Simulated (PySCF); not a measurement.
# RaSi⁺ (quartet): the SCF solver's settings

Do solver options change the result for RaSi⁺ (quartet), or only the number of cycles?

Program: PySCF 2.14.0. Level of theory: each script names its method and basis. These are calculated values, not measurements.

5 further runs of the same task are left out: 1 for a known fault of the program, 4 that didn't finish.

### Step 1. The starting structure

RaSi⁺ (quartet): 2 atoms, charge 1, spin multiplicity 4.

Bond lengths: Ra1–Si2 2.776 Å.

### Step 2. The run that the others are compared with

Contents of input.py:

```python
from pyscf import gto, scf, mp

mol = gto.M(
    atom='Ra 0 0 0; Si 0 0 2.776',
    basis='jorge-dzp-dkh',
    charge=1,
    spin=3,
    verbose=4,
)
mf = scf.UHF(mol)
mf = mf.sfx2c1e()
mf.kernel()
mp.MP2(mf, frozen=39).kernel()
mf.dip_moment()
print('orbital energies (hartree):', [e[max(0, n-3):n+3].round(4) for e, n in zip(mf.mo_energy, mol.nelec)])
```

Launch:

```sh
> OMP_NUM_THREADS=1 python input.py
```

Its log is not repeated here.

Base result: E(SCF) = -25251.149343 Eh, 13 cycles, E(MP2) − E(SCF) = -0.10845 Eh, ⟨S²⟩ = 3.751.

The bond length is a typed value, not an optimised one. The dipole of an ion depends on the origin. The quartet is typed in the script; nothing here shows that it is the ground state.

### Step 3. Smearing width 0.2 hartree

Run 1 changes smearing width: none → 0.2 hartree; step after the SCF: mp2 → none.

Changes to input.py since step 2:

```diff
@@ -1,2 +1,2 @@
-from pyscf import gto, scf, mp
+from pyscf import gto, scf
 
@@ -11,4 +11,4 @@
 mf = mf.sfx2c1e()
+mf = scf.addons.smearing_(mf, sigma=0.2, method='fermi')
 mf.kernel()
-mp.MP2(mf, frozen=39).kernel()
 mf.dip_moment()
```

Launch:

```sh
> OMP_NUM_THREADS=1 python input.py
```

What it wrote:

```text
PySCF version 2.14.0

[INPUT] verbose = 4
[INPUT] num. atoms = 2
[INPUT] num. electrons = 101
[INPUT] charge = 1
[INPUT] spin (= nelec alpha-beta = 2S) = 3
[INPUT] symmetry False subgroup None
[INPUT] Mole.unit = angstrom
[INPUT] Symbol           X                Y                Z      unit          X                Y                Z       unit  Magmom
[INPUT]  1 Ra     0.000000000000   0.000000000000   0.000000000000 AA    0.000000000000   0.000000000000   0.000000000000 Bohr   0.0
[INPUT]  2 Si     0.000000000000   0.000000000000   2.776000000000 AA    0.000000000000   0.000000000000   5.245879721793 Bohr   0.0

nuclear repulsion = 234.850981215216
number of shells = 32
number of NR pGTOs = 187
number of NR cGTOs = 78
basis = jorge-dzp-dkh
ecp = {}

******** <class 'pyscf.scf.smearing.SmearingsfX2C1eUHF'> ********
method = SmearingsfX2C1eUHF
initial guess = minao
damping factor = 0
level_shift factor = 0
DIIS = <class 'pyscf.scf.diis.CDIIS'>
diis_start_cycle = 1
diis_space = 8
diis_damp = 0
SCF conv_tol = 1e-09
SCF conv_tol_grad = None
SCF max_cycles = 50
direct_scf = True
direct_scf_tol = 1e-13
number electrons alpha = 52  beta = 49

******** <class 'pyscf.x2c.sfx2c1e.SpinFreeX2CHelper'> ********
approx = 1e
xuncontract = 1
Set gradient conv threshold to 3.16228e-05
init E= -25245.2625612682
    sigma = 0.2  Optimized mu = -0.329706527646  entropy = 12.2912830052
    Total E(T) = -25249.883484676  Free energy = -25252.3417412771  E0 = -25251.1126129766
cycle= 1 E= -25249.883484676  delta_E= -4.62  |g|= 0.491  |ddm|= 2.54
    sigma = 0.2  Optimized mu = -0.470356754486  entropy = 13.1407561851
    Total E(T) = -25249.7197288882  Free energy = -25252.3478801252  E0 = -25251.0338045067
cycle= 2 E= -25249.7197288882  delta_E= 0.164  |g|= 0.433  |ddm|= 1.41
    sigma = 0.2  Optimized mu = -0.444310233885  entropy = 12.9628575162
    Total E(T) = -25249.7918509537  Free energy = -25252.384422457  E0 = -25251.0881367053
cycle= 3 E= -25249.7918509537  delta_E= -0.0721  |g|= 0.228  |ddm|= 0.693
    sigma = 0.2  Optimized mu = -0.445620900665  entropy = 13.063600469
    Total E(T) = -25249.7840153396  Free energy = -25252.3967354334  E0 = -25251.0903753865
cycle= 4 E= -25249.7840153396  delta_E= 0.00784  |g|= 0.00628  |ddm|= 0.313
    sigma = 0.2  Optimized mu = -0.446384659112  entropy = 13.0556359418
    Total E(T) = -25249.785619175  Free energy = -25252.3967463634  E0 = -25251.0911827692
cycle= 5 E= -25249.785619175  delta_E= -0.0016  |g|= 0.00397  |ddm|= 0.00867
    sigma = 0.2  Optimized mu = -0.446201294773  entropy = 13.0578533067
    Total E(T) = -25249.7851797116  Free energy = -25252.396750373  E0 = -25251.0909650423
cycle= 6 E= -25249.7851797116  delta_E= 0.000439  |g|= 0.000441  |ddm|= 0.00847
    sigma = 0.2  Optimized mu = -0.446223215161  entropy = 13.058022991
    Total E(T) = -25249.7851458202  Free energy = -25252.3967504184  E0 = -25251.0909481193
cycle= 7 E= -25249.7851458202  delta_E= 3.39e-05  |g|= 6.94e-05  |ddm|= 0.000655
    sigma = 0.2  Optimized mu = -0.446219401889  entropy = 13.0580346276
    Total E(T) = -25249.7851434941  Free energy = -25252.3967504196  E0 = -25251.0909469568
cycle= 8 E= -25249.7851434941  delta_E= 2.33e-06  |g|= 8.03e-06  |ddm|= 6.9e-05
    sigma = 0.2  Optimized mu = -0.446220109253  entropy = 13.0580317504
    Total E(T) = -25249.7851440696  Free energy = -25252.3967504196  E0 = -25251.0909472446
cycle= 9 E= -25249.7851440696  delta_E= -5.75e-07  |g|= 1.32e-06  |ddm|= 1.58e-05
    sigma = 0.2  Optimized mu = -0.446220015554  entropy = 13.0580325787
    Total E(T) = -25249.7851439039  Free energy = -25252.3967504196  E0 = -25251.0909471617
cycle= 10 E= -25249.7851439039  delta_E= 1.66e-07  |g|= 1.14e-07  |ddm|= 1.67e-06
    sigma = 0.2  Optimized mu = -0.446220011735  entropy = 13.0580326443
    Total E(T) = -25249.7851438908  Free energy = -25252.3967504196  E0 = -25251.0909471552
cycle= 11 E= -25249.7851438908  delta_E= 1.31e-08  |g|= 1.13e-08  |ddm|= 1.69e-07
    sigma = 0.2  Optimized mu = -0.446220011951  entropy = 13.0580326439
    Total E(T) = -25249.7851438909  Free energy = -25252.3967504196  E0 = -25251.0909471553
cycle= 12 E= -25249.7851438909  delta_E= -1.02e-10  |g|= 8.95e-09  |ddm|= 1.22e-08
    sigma = 0.2  Optimized mu = -0.446220011213  entropy = 13.0580326394
    Total E(T) = -25249.7851438917  Free energy = -25252.3967504196  E0 = -25251.0909471557
Extra cycle  E= -25249.7851438917  delta_E= -8.59e-10  |g|= 9.19e-09  |ddm|= 2.8e-08
converged SCF energy = -25249.7851438917  <S^2> = 0  2S+1 = 1
Dipole moment(X, Y, Z, Debye):  0.00000,  0.00000,  3.17246
orbital energies (hartree): [array([-0.2896, -0.2896, -0.2745, -0.1591, -0.0214, -0.0214]), array([-0.9799, -0.9799, -0.6953, -0.2896, -0.2896, -0.2745])]
```

Wall time 2.4 s (1 thread of Intel Xeon Platinum 8488C, shared host).

The smearing width (0.2 hartree) was meant as a poor choice, so the numbers below may not describe RaSi⁺ (quartet) as the base run means it. Outcome: E(SCF) = -25249.785144 Eh, 12 cycles.

Smearing with one chemical potential does not keep the typed spin. The energy is that at the smeared occupations, without the entropy term. Smearing with one chemical potential need not keep the typed spin, and ⟨S²⟩ has no meaning at fractional occupations.

### Step 4. Level shift 0.5 hartree

Run 2 changes level shift: none → 0.5 hartree.

Changes to input.py since step 2:

```diff
@@ -11,2 +11,3 @@
 mf = mf.sfx2c1e()
+mf.level_shift = 0.5
 mf.kernel()
```

Launch:

```sh
> OMP_NUM_THREADS=1 python input.py
```

What it wrote (excerpt; [...] marks lines left out):

```text
[... 20 set-up lines left out, the same as in an earlier log ...]
******** <class 'pyscf.x2c.sfx2c1e.sfX2C1eUHF'> ********
method = sfX2C1eUHF
[... 2 set-up lines left out, the same as in an earlier log ...]
level_shift factor = 0.5
[... 15 set-up lines left out, the same as in an earlier log ...]
init E= -25245.2625612682
[... the frontier-level lines of each cycle are left out ...]

cycle= 1 E= -25251.0307817804  delta_E= -5.77  |g|= 0.253  |ddm|= 2.42
cycle= 2 E= -25251.0789448026  delta_E= -0.0482  |g|= 0.0983  |ddm|= 0.654
cycle= 3 E= -25251.094910077  delta_E= -0.016  |g|= 0.0629  |ddm|= 0.288
cycle= 4 E= -25251.1038859369  delta_E= -0.00898  |g|= 0.0443  |ddm|= 0.231
cycle= 5 E= -25251.1097281756  delta_E= -0.00584  |g|= 0.0374  |ddm|= 0.191
cycle= 6 E= -25251.1145904366  delta_E= -0.00486  |g|= 0.0356  |ddm|= 0.175
cycle= 7 E= -25251.1188398877  delta_E= -0.00425  |g|= 0.0351  |ddm|= 0.159
cycle= 8 E= -25251.1238400396  delta_E= -0.005  |g|= 0.0345  |ddm|= 0.192
cycle= 9 E= -25251.1351841514  delta_E= -0.0113  |g|= 0.04  |ddm|= 0.52
cycle= 10 E= -25251.1391336404  delta_E= -0.00395  |g|= 0.0295  |ddm|= 0.164
[... 12 lines of further cycles left out ...]
cycle= 23 E= -25251.1493421842  delta_E= -7.45e-07  |g|= 0.000303  |ddm|= 0.00255
cycle= 24 E= -25251.149342506  delta_E= -3.22e-07  |g|= 0.000197  |ddm|= 0.00176
cycle= 25 E= -25251.1493426368  delta_E= -1.31e-07  |g|= 0.000128  |ddm|= 0.00111
cycle= 26 E= -25251.1493426882  delta_E= -5.14e-08  |g|= 8.28e-05  |ddm|= 0.000675
cycle= 27 E= -25251.1493427089  delta_E= -2.07e-08  |g|= 5.39e-05  |ddm|= 0.00042
cycle= 28 E= -25251.1493427178  delta_E= -8.93e-09  |g|= 3.67e-05  |ddm|= 0.000279
cycle= 29 E= -25251.1493427221  delta_E= -4.24e-09  |g|= 2.63e-05  |ddm|= 0.000196
cycle= 30 E= -25251.1493427244  delta_E= -2.36e-09  |g|= 1.92e-05  |ddm|= 0.00015
cycle= 31 E= -25251.1493427257  delta_E= -1.23e-09  |g|= 1.42e-05  |ddm|= 0.000105
cycle= 32 E= -25251.1493427265  delta_E= -8.26e-10  |g|= 1.02e-05  |ddm|= 8.11e-05
Extra cycle  E= -25251.149342727  delta_E= -5.24e-10  |g|= 5.82e-06  |ddm|= 7.92e-05
converged SCF energy = -25251.149342727  <S^2> = 3.7513858  2S+1 = 4.0006928

******** <class 'pyscf.mp.ump2.UMP2'> ********
nocc = (np.int64(13), np.int64(10)), nmo = (39, 39)
frozen orbitals 39
E(UMP2) = -25251.2577883682  E_corr = -0.108445641197602
E(SCS-UMP2) = -25251.250262565  E_corr = -0.100919837987061
E_corr(same-spin) = -0.0337095362885322
E_corr(oppo-spin) = -0.0747361049090697
Dipole moment(X, Y, Z, Debye):  0.00000,  0.00000, -6.23449
orbital energies (hartree): [array([-0.4084, -0.4084, -0.4059, -0.149 , -0.0235, -0.0235]), array([-1.0109, -1.0097, -0.5366, -0.1482, -0.0693, -0.0693])]
```

Run time: 3.4 s. Hardware: 1 thread of Intel Xeon Platinum 8488C, shared host.

Result: E(SCF) = -25251.149343 Eh (no change), 32 cycles, E(MP2) − E(SCF) = -0.10845 Eh, ⟨S²⟩ = 3.751.

### Step 5. Initial guess sap

Run 3 changes initial guess: minao → sap.

Changes to input.py since step 2:

```diff
@@ -11,2 +11,3 @@
 mf = mf.sfx2c1e()
+mf.init_guess = 'sap'
 mf.kernel()
```

Launch:

```sh
> OMP_NUM_THREADS=1 python input.py
```

What it wrote:

```text
[... 22 set-up lines left out, the same as in an earlier log ...]
initial guess = sap
[... 17 set-up lines left out, the same as in an earlier log ...]
Initial guess from superposition of atomic potentials (doi:10.1021/acs.jctc.8b01089)
This is the Gaussian fit version as described in doi:10.1063/5.0004046.
Found SAP basis sapgrasplarge
[... 1 set-up line left out, the same as in an earlier log ...]
WARN: SAP basis coefficients must be equal or closeto total electronic charge: -102.0 !≃ 101
Check fails with value 1.0
[... 1 set-up line left out, the same as in an earlier log ...]
[... the frontier-level lines of each cycle are left out ...]
[... 1 set-up line left out, the same as in an earlier log ...]
init E= -23818.981924287

cycle= 1 E= -25248.7293996089  delta_E= -1.43e+03  |g|= 5.67  |ddm|= 26.9

cycle= 2 E= -25246.4049054458  delta_E= 2.32  |g|= 1.94  |ddm|= 27.3
cycle= 3 E= -25247.565640692  delta_E= -1.16  |g|=  1.4  |ddm|= 15.9
cycle= 4 E= -25251.0174154761  delta_E= -3.45  |g|= 0.38  |ddm|= 14.3
cycle= 5 E= -25251.1299904409  delta_E= -0.113  |g|= 0.128  |ddm|= 0.983
cycle= 6 E= -25251.1465921879  delta_E= -0.0166  |g|= 0.0429  |ddm|= 0.349
cycle= 7 E= -25251.1490219529  delta_E= -0.00243  |g|= 0.0092  |ddm|= 0.195
cycle= 8 E= -25251.149218835  delta_E= -0.000197  |g|= 0.00473  |ddm|= 0.0429
cycle= 9 E= -25251.1493049289  delta_E= -8.61e-05  |g|= 0.00231  |ddm|= 0.0264
cycle= 10 E= -25251.1493343669  delta_E= -2.94e-05  |g|= 0.00109  |ddm|= 0.0167
cycle= 11 E= -25251.149341933  delta_E= -7.57e-06  |g|= 0.000374  |ddm|= 0.00965
cycle= 12 E= -25251.149342681  delta_E= -7.48e-07  |g|= 0.000104  |ddm|= 0.00335
cycle= 13 E= -25251.149342722  delta_E= -4.1e-08  |g|= 3.37e-05  |ddm|= 0.000776
cycle= 14 E= -25251.1493427269  delta_E= -4.85e-09  |g|= 9.47e-06  |ddm|= 0.000232
cycle= 15 E= -25251.1493427273  delta_E= -4.4e-10  |g|= 2.33e-06  |ddm|= 7.82e-05
Extra cycle  E= -25251.1493427273  delta_E= -3.64e-12  |g|= 1.21e-06  |ddm|= 1.28e-05
converged SCF energy = -25251.1493427273  <S^2> = 3.7513855  2S+1 = 4.0006927

******** <class 'pyscf.mp.ump2.UMP2'> ********
nocc = (np.int64(13), np.int64(10)), nmo = (39, 39)
frozen orbitals 39
E(UMP2) = -25251.2577883667  E_corr = -0.108445639374568
E(SCS-UMP2) = -25251.2502627074  E_corr = -0.100919980127974
E_corr(same-spin) = -0.0337093697555856
E_corr(oppo-spin) = -0.074736269618982
Dipole moment(X, Y, Z, Debye):  0.00000,  0.00000, -6.23459
orbital energies (hartree): [array([-0.4084, -0.4084, -0.4059, -0.149 , -0.0235, -0.0235]), array([-1.0109, -1.0097, -0.5366, -0.1482, -0.0693, -0.0693])]
```

It took 2.9 s on 1 thread of Intel Xeon Platinum 8488C, shared host.

Result: E(SCF) = -25251.149343 Eh (no change), 15 cycles, E(MP2) − E(SCF) = -0.10845 Eh, ⟨S²⟩ = 3.751.

### Step 6. Initial guess mod_huckel

Run 4 changes initial guess: minao → mod_huckel.

Changes to input.py since step 2:

```diff
@@ -11,2 +11,3 @@
 mf = mf.sfx2c1e()
+mf.init_guess = 'mod_huckel'
 mf.kernel()
```

Launch:

```sh
> OMP_NUM_THREADS=1 python input.py
```

What it wrote:

```text
[... 22 set-up lines left out, the same as in an earlier log ...]
initial guess = mod_huckel
[... 17 set-up lines left out, the same as in an earlier log ...]
Initial guess from on-the-fly Huckel, doi:10.1021/acs.jctc.8b01089,
employing the updated GWH rule from doi:10.1021/ja00480a005.
Spherically averaged atomic HF for {'Ra', 'Si'}
[... 1 set-up line left out, the same as in an earlier log ...]
******** <class 'pyscf.scf.atom_hf.AtomSphAverageRHF'> ********
method = AtomSphAverageRHF
[... 12 set-up lines left out, the same as in an earlier log ...]
atom = Ra
[... 1 set-up line left out, the same as in an earlier log ...]
Initial guess from minao.
init E= -16411.0889998998
cycle= 1 E= -22327.010285488  delta_E= -5.92e+03  |g|=    0  |ddm|= 47.6
cycle= 2 E= -22327.5023422903  delta_E= -0.492  |g|=    0  |ddm|= 8.11
cycle= 3 E= -22327.5419907491  delta_E= -0.0396  |g|=    0  |ddm|= 3.32
cycle= 4 E= -22327.5438475547  delta_E= -0.00186  |g|=    0  |ddm|= 0.464
cycle= 5 E= -22327.5438479874  delta_E= -4.33e-07  |g|=    0  |ddm|= 0.0153
cycle= 6 E= -22327.5438479884  delta_E= -9.86e-10  |g|=    0  |ddm|= 0.000629
Extra cycle  E= -22327.5438479884  delta_E= 7.28e-12  |g|=    0  |ddm|= 1.68e-05
Atomic HF for atom  Ra  converged. SCF energy = -22327.5438479884

******** <class 'pyscf.scf.atom_hf.AtomSphAverageRHF'> ********
method = AtomSphAverageRHF
initial guess = minao
damping factor = 0
level_shift factor = 0
DIIS = <class 'pyscf.scf.diis.CDIIS'>
diis_start_cycle = 1
diis_space = 8
diis_damp = 0
SCF conv_tol = 1e-09
SCF conv_tol_grad = None
SCF max_cycles = 50
direct_scf = True
direct_scf_tol = 1e-13
atom = Si
Set gradient conv threshold to 3.16228e-05
Initial guess from minao.
init E= -288.474186357009
cycle= 1 E= -288.539557343482  delta_E= -0.0654  |g|=    0  |ddm|= 0.442
cycle= 2 E= -288.540402860186  delta_E= -0.000846  |g|=    0  |ddm|= 0.126
cycle= 3 E= -288.540451253715  delta_E= -4.84e-05  |g|=    0  |ddm|= 0.0118
cycle= 4 E= -288.540452280346  delta_E= -1.03e-06  |g|=    0  |ddm|= 0.00535
cycle= 5 E= -288.540452360892  delta_E= -8.05e-08  |g|=    0  |ddm|= 0.00211
cycle= 6 E= -288.540452361118  delta_E= -2.26e-10  |g|=    0  |ddm|= 7.25e-05
Extra cycle  E= -288.540452361119  delta_E= -1.08e-12  |g|=    0  |ddm|= 4.17e-06
Atomic HF for atom  Si  converged. SCF energy = -288.540452361119

[... the frontier-level lines of each cycle are left out ...]

init E= -23847.5249281779
cycle= 1 E= -25250.8465015712  delta_E= -1.4e+03  |g|= 4.97  |ddm|= 28.6
cycle= 2 E= -25251.1163324672  delta_E= -0.27  |g|= 0.137  |ddm|= 7.26
cycle= 3 E= -25251.1348436315  delta_E= -0.0185  |g|= 0.0448  |ddm|= 0.515
cycle= 4 E= -25251.1411564687  delta_E= -0.00631  |g|= 0.0303  |ddm|= 0.417
cycle= 5 E= -25251.1484370516  delta_E= -0.00728  |g|= 0.0118  |ddm|= 0.584
cycle= 6 E= -25251.1492580428  delta_E= -0.000821  |g|= 0.0043  |ddm|= 0.186
cycle= 7 E= -25251.149314995  delta_E= -5.7e-05  |g|= 0.0024  |ddm|= 0.0321
cycle= 8 E= -25251.1493359271  delta_E= -2.09e-05  |g|= 0.00138  |ddm|= 0.0356
cycle= 9 E= -25251.1493399872  delta_E= -4.06e-06  |g|= 0.000779  |ddm|= 0.012
cycle= 10 E= -25251.1493421629  delta_E= -2.18e-06  |g|= 0.000291  |ddm|= 0.00785
cycle= 11 E= -25251.1493426424  delta_E= -4.8e-07  |g|= 0.000122  |ddm|= 0.0026
cycle= 12 E= -25251.14934272  delta_E= -7.76e-08  |g|= 4.16e-05  |ddm|= 0.00103
cycle= 13 E= -25251.1493427268  delta_E= -6.82e-09  |g|= 1.03e-05  |ddm|= 0.000324
cycle= 14 E= -25251.1493427273  delta_E= -4.69e-10  |g|= 3.21e-06  |ddm|= 8.06e-05
Extra cycle  E= -25251.1493427273  delta_E= -3.64e-11  |g|= 1.78e-06  |ddm|= 1.31e-05
converged SCF energy = -25251.1493427273  <S^2> = 3.7513856  2S+1 = 4.0006928

******** <class 'pyscf.mp.ump2.UMP2'> ********
nocc = (np.int64(13), np.int64(10)), nmo = (39, 39)
frozen orbitals 39
E(UMP2) = -25251.2577883474  E_corr = -0.108445620104113
E(SCS-UMP2) = -25251.2502626681  E_corr = -0.100919940829223
E_corr(same-spin) = -0.0337093884181297
E_corr(oppo-spin) = -0.0747362316859832
Dipole moment(X, Y, Z, Debye):  0.00000,  0.00000, -6.23459
orbital energies (hartree): [array([-0.4084, -0.4084, -0.4059, -0.149 , -0.0235, -0.0235]), array([-1.0109, -1.0097, -0.5366, -0.1482, -0.0693, -0.0693])]
```

It took 3.3 s on 1 thread of Intel Xeon Platinum 8488C, shared host.

Result: E(SCF) = -25251.149343 Eh (no change), 14 cycles, E(MP2) − E(SCF) = -0.10845 Eh, ⟨S²⟩ = 3.751.

### Step 7. DIIS space off

Run 5 changes DIIS space: default → off.

Changes to input.py since step 2:

```diff
@@ -11,2 +11,3 @@
 mf = mf.sfx2c1e()
+mf.diis = False
 mf.kernel()
```

Launch:

```sh
> OMP_NUM_THREADS=1 python input.py
```

What it wrote (excerpt; [...] marks lines left out):

```text
[... 25 set-up lines left out, the same as in an earlier log ...]
DIIS disabled
[... 11 set-up lines left out, the same as in an earlier log ...]
init E= -25245.2625612682
[... the frontier-level lines of each cycle are left out ...]

cycle= 1 E= -25251.0837896602  delta_E= -5.82  |g|= 0.212  |ddm|= 2.77
cycle= 2 E= -25251.1228155628  delta_E= -0.039  |g|= 0.0696  |ddm|=  1.1
cycle= 3 E= -25251.1348228326  delta_E= -0.012  |g|= 0.0365  |ddm|= 0.395
cycle= 4 E= -25251.1418179887  delta_E= -0.007  |g|= 0.0292  |ddm|= 0.365
cycle= 5 E= -25251.1458104122  delta_E= -0.00399  |g|= 0.0208  |ddm|= 0.254
cycle= 6 E= -25251.1477988901  delta_E= -0.00199  |g|= 0.0143  |ddm|= 0.18
cycle= 7 E= -25251.1486984197  delta_E= -0.0009  |g|= 0.00942  |ddm|= 0.119
cycle= 8 E= -25251.1490803945  delta_E= -0.000382  |g|= 0.00607  |ddm|= 0.0776
cycle= 9 E= -25251.1492369441  delta_E= -0.000157  |g|= 0.00387  |ddm|= 0.0495
cycle= 10 E= -25251.1493000041  delta_E= -6.31e-05  |g|= 0.00246  |ddm|= 0.0313
[... 6 lines of further cycles left out ...]
cycle= 17 E= -25251.149342574  delta_E= -1.52e-07  |g|= 0.000142  |ddm|= 0.00126
cycle= 18 E= -25251.1493426472  delta_E= -7.33e-08  |g|= 0.000103  |ddm|= 0.000814
cycle= 19 E= -25251.1493426841  delta_E= -3.68e-08  |g|= 7.56e-05  |ddm|= 0.000535
cycle= 20 E= -25251.1493427033  delta_E= -1.93e-08  |g|= 5.64e-05  |ddm|= 0.000357
cycle= 21 E= -25251.1493427138  delta_E= -1.04e-08  |g|= 4.24e-05  |ddm|= 0.000242
cycle= 22 E= -25251.1493427195  delta_E= -5.74e-09  |g|= 3.22e-05  |ddm|= 0.000168
cycle= 23 E= -25251.1493427228  delta_E= -3.27e-09  |g|= 2.45e-05  |ddm|= 0.000119
cycle= 24 E= -25251.1493427247  delta_E= -1.9e-09  |g|= 1.88e-05  |ddm|= 8.52e-05
cycle= 25 E= -25251.1493427258  delta_E= -1.07e-09  |g|= 1.44e-05  |ddm|= 6.22e-05
cycle= 26 E= -25251.1493427264  delta_E= -6.11e-10  |g|= 1.1e-05  |ddm|= 4.59e-05
Extra cycle  E= -25251.1493427268  delta_E= -3.89e-10  |g|= 8.47e-06  |ddm|= 3.42e-05
converged SCF energy = -25251.1493427268  <S^2> = 3.7513859  2S+1 = 4.0006929

******** <class 'pyscf.mp.ump2.UMP2'> ********
nocc = (np.int64(13), np.int64(10)), nmo = (39, 39)
frozen orbitals 39
E(UMP2) = -25251.2577878086  E_corr = -0.108445081868239
E(SCS-UMP2) = -25251.2502619511  E_corr = -0.100919224331112
E_corr(same-spin) = -0.033709469897048
E_corr(oppo-spin) = -0.0747356119711912
Dipole moment(X, Y, Z, Debye):  0.00000,  0.00000, -6.23455
orbital energies (hartree): [array([-0.4084, -0.4084, -0.4059, -0.149 , -0.0235, -0.0235]), array([-1.0109, -1.0097, -0.5366, -0.1482, -0.0693, -0.0693])]
```

Run time: 3.1 s. Hardware: 1 thread of Intel Xeon Platinum 8488C, shared host.

Outcome: E(SCF) = -25251.149343 Eh (no change), 26 cycles, E(MP2) − E(SCF) = -0.10845 Eh, ⟨S²⟩ = 3.751.

### Step 8. All runs together

| run | E(SCF) (hartree) | from base (eV) | cycles | gap, α spin (eV) | after the SCF |
| --- | --- | --- | --- | --- | --- |
| base | -25251.149343 | 0 | 13 | 6.99 | MP2 correlation -2.951 eV, core frozen |
| smearing width 0.2 hartree (poor choice) | -25249.785144 | not comparable | 12 | n/a | n/a |
| level shift 0.5 hartree | -25251.149343 | 0.0000 | 32 | 6.99 | MP2 correlation -2.951 eV, core frozen |
| initial guess sap | -25251.149343 | 0.0000 | 15 | 6.99 | MP2 correlation -2.951 eV, core frozen |
| initial guess mod_huckel | -25251.149343 | 0.0000 | 14 | 6.99 | MP2 correlation -2.951 eV, core frozen |
| DIIS space off | -25251.149343 | 0.0000 | 26 | 6.99 | MP2 correlation -2.951 eV, core frozen |

Wall time on 1 thread of Intel Xeon Platinum 8488C, shared host, start-up included: base 2.5 s; smearing width 0.2 hartree (poor choice) 2.4 s; level shift 0.5 hartree 3.4 s; initial guess sap 2.9 s; initial guess mod_huckel 3.3 s; DIIS space off 3.1 s.

Distance from each run's final energy (log10 hartree) by cycle:

| run | cycle 1 | cycle 2 | cycle 3 | cycle 5 | cycle 8 | cycle 12 |
| --- | --- | --- | --- | --- | --- | --- |
| base | -1.2 | -1.6 | -1.8 | -3.1 | -5.5 | -9.0 |
| smearing width 0.2 hartree (poor choice) | -1.0 | -1.2 | -2.2 | -3.3 | -6.4 | -9.1 |
| level shift 0.5 hartree | -0.9 | -1.2 | -1.3 | -1.4 | -1.6 | -2.6 |
| initial guess sap | 0.4 | 0.7 | 0.6 | -1.7 | -3.9 | -7.3 |
| initial guess mod_huckel | -0.5 | -1.5 | -1.8 | -3.0 | -5.2 | -8.1 |
| DIIS space off | -1.2 | -1.6 | -1.8 | -2.5 | -3.6 | -5.1 |

**Reading.** No change of the SCF energy comes from level shift 0.5 hartree or initial guess sap or initial guess mod_huckel or DIIS space off. The base needs 13 cycles and the run with level shift 0.5 hartree needs 32. Rows marked «poor choice» come from settings spoiled on purpose.
